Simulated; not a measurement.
# CaFeSO: one candidate structure

Where does CaFeSO go from the start given, structure reported for this formula (P6_3mc, No. 186)?

Program: an electronic-structure code. Level of theory: DFT PBE, scalar-relativistic, plane waves, PAW. These are calculated values, not measurements.

## Step 1: The system as given

The structure is hexagonal, space group P6_3mc (No. 186). Conventional cell: a = 3.752 Å, b = 3.752 Å, c = 11.349 Å, α = 90.00°, β = 90.00°, γ = 120.00°. Ca (site symmetry 3m) is surrounded by 3 O at 2.30 Å. Fe (site symmetry 3m) is surrounded by 1 O at 1.87 Å and 3 S at 2.39 Å. S (site symmetry 3m) has 3 Fe at 2.39 Å in its first shell of neighbours. Around O (site symmetry 3m) lie 1 Fe at 1.87 Å and 3 Ca at 2.30 Å.

Coordinates:

```cif
data_structure
_symmetry_space_group_name_H-M 'P6_3mc'
_symmetry_Int_Tables_number 186
_cell_length_a 3.7519
_cell_length_b 3.7519
_cell_length_c 11.3490
_cell_angle_alpha 90.000
_cell_angle_beta 90.000
_cell_angle_gamma 120.000
_cell_volume 138.35
loop_
_atom_site_label
_atom_site_type_symbol
_atom_site_symmetry_multiplicity
_atom_site_Wyckoff_symbol
_atom_site_fract_x
_atom_site_fract_y
_atom_site_fract_z
_atom_site_occupancy
Ca1 Ca 2 b 0.33333 0.66667 0.70707 1
Fe1 Fe 2 a 0.00000 0.00000 0.44016 1
S1 S 2 b 0.66667 0.33333 0.52821 1
O1 O 2 a 0.00000 0.00000 0.27560 1
```

## Step 2: Quick check of gap, pressure and forces

File input.yaml:

```yaml
crystal:
  lattice:
    - [3.7518996915, 0.0, 0.0]
    - [-1.8759498457, 3.2492404453, 0.0]
    - [0.0, 0.0, 11.349]
  atoms:
    - { symbol: Ca, position: [0.3333333333, 0.6666666667, 0.70707] }
    - { symbol: Ca, position: [0.6666666667, 0.3333333333, 0.20707] }
    - { symbol: Fe, position: [0.0, 0.0, 0.44016], spin: 4.0 }
    - { symbol: Fe, position: [0.0, 0.0, 0.94016], spin: 4.0 }
    - { symbol: S, position: [0.6666666667, 0.3333333333, 0.52821] }
    - { symbol: S, position: [0.3333333333, 0.6666666667, 0.02821] }
    - { symbol: O, position: [0.0, 0.0, 0.2756] }
    - { symbol: O, position: [0.0, 0.0, 0.7756] }
basis:
  ecutwfc: 420
kpoints:
  mp_grid: { grid: [6, 6, 2] }
hamiltonian:
  xc: pbe
scf:
  occupations: { method: gaussian, width: 0.1 }
  lower_state_search: "off"
output:
  forces: true
  stress: true
  eigenvalues: true
  populations: true
magnetization:
  spin_polarized: true
```

Run with:

```
> dft run input.yaml --threads 1 --pin off --max-ram 2560MiB --backend cpu --events-out ev --progress --plain --runs-dir out
```

What it wrote, cut to the lines that bear on the results:

```text
Warning: RAYON_NUM_THREADS=1 ignored (pool sized by the plan → 1); use --threads N
[...]
Pseudopotentials: kind: paw
Pseudopotential: Ca, paw, valence charge 10, recommended cutoff 420 eV (normal), Ca.paw
Pseudopotential: Fe, paw, valence charge 16, recommended cutoff 420 eV (normal), Fe.paw
Pseudopotential: S, paw, valence charge 6, recommended cutoff 420 eV (normal), S.paw
Pseudopotential: O, paw, valence charge 6, recommended cutoff 420 eV (normal), O.paw
Functional definition: PBE
[...]
Crystal: 8 atoms, lattice volume = 138.354 Å³
Basis set: ecut = 420 eV, 2725 PW (Γ), exchange–correlation on 54×54×160 points (8 copies of the dense FFT grid, shifted against one another)
Bands: 51, of which v1, the nominal top of the filled ones, is band 38 counted from 1 (37 counted from 0)
Symmetry: 12 space group operations
Space group: P63mc (ITA 186), of the structure as read, at distance tolerance 5.2e-5 Å
Magnetic group: BNS 186.203 (UNI 1433), of the structure as read, at distance tolerance 5.2e-5 Å
k-points: 14 of 72
[...]
Starting moments: Σ|m| = 8 μB on 2 of 8 sites
[...]
SCF iter   1: F=—  HF=-15544.052534 eV  |F-HF|=—  |Δ(HF+E_count)|=         —  Δρ=5.43e-2 (↑3.56e-2 ↓5.43e-2)  dr2=1.20e1  dr2_m=3.90e-1  M=8.000 μB ∫|m|=8.014 μB  β_m=0.30  ethr=3.10e-3  ⟨swp⟩=10.3  Hψ=6679  notcnv=0
[...]
SCF converged after 15 iterations
Magnetization: 8.0000 μB (42.0000 up, 34.0000 down)
Absolute magnetization: 8.0493 μB (∫|ρ↑−ρ↓|, with the PAW one-centre terms)
Spin contamination: 0.0619 ħ² per cell (⟨S²⟩ above its minimum at these occupations)
[...]
Free energy (F): -15541.527988 eV
[...]
E sigma→0 (E₀):  -15541.517931 eV
Entropy (-TS):   -0.020113 eV (-2.514 meV/atom)
Fermi energy:    8.863999 eV
[...]
--- Forces (eV/Å), atoms counted from 1 ---
  atom   1  Ca     0.00000000    -0.00000000    -0.05997102
  atom   2  Ca    -0.00000000     0.00000000    -0.05997102
  atom   3  Fe     0.00000000     0.00000000     0.23252511
  atom   4  Fe     0.00000000    -0.00000000     0.23252511
  atom   5  S      0.00000000     0.00000000    -0.35611148
  atom   6  S      0.00000000    -0.00000000    -0.35611148
  atom   7  O     -0.00000000    -0.00000000     0.18358299
  atom   8  O     -0.00000000     0.00000000     0.18358299
[...]
--- Stress (GPa, compression-positive) ---
       -0.531903       0.000000       0.000000
        0.000000      -0.531903       0.000000
        0.000000       0.000000      -0.997376
  P = ⅓ Tr σ = -0.6871 GPa (-6.871 kbar)
--- Band table (eV; the first three rows and the last of 28) ---
[...]
--- Löwdin populations: 8 sites ---
  site symbol       q [e]    m [muB]
     0     Ca      8.3555     0.0032
     1     Ca      8.3555     0.0032
     2     Fe     15.0877     3.3702
     3     Fe     15.0877     3.3702
     4      S      6.8998     0.3500
     5      S      6.8998     0.3500
     6      O      7.1503     0.2561
     7      O      7.1503     0.2561
  spilling = 0.013335 (of n_electrons = 76.000000)
```

Run time: 52 s. Hardware: 1 thread of Arm Neoverse N1, shared host; peak memory 0.44 GiB.

By site:

```csv
atom,moment in the atom's sphere (μB),Löwdin electrons
Ca1,0.01,8.36
Ca2,0.01,8.36
Fe3,2.99,15.09
Fe4,2.99,15.09
S5,0.17,6.90
S6,0.17,6.90
O7,0.17,7.15
O8,0.17,7.15
```

The Löwdin counts miss 1.01 of the 76 electrons, which the atomic orbitals do not span, so they are no charges.

Read-out: pressure -0.7 GPa, largest force 0.36 eV/Å, gap on this mesh none (metal). The gap decides the next run's mesh: 12×12×4 points.

(Continued in part 2 of 2.)
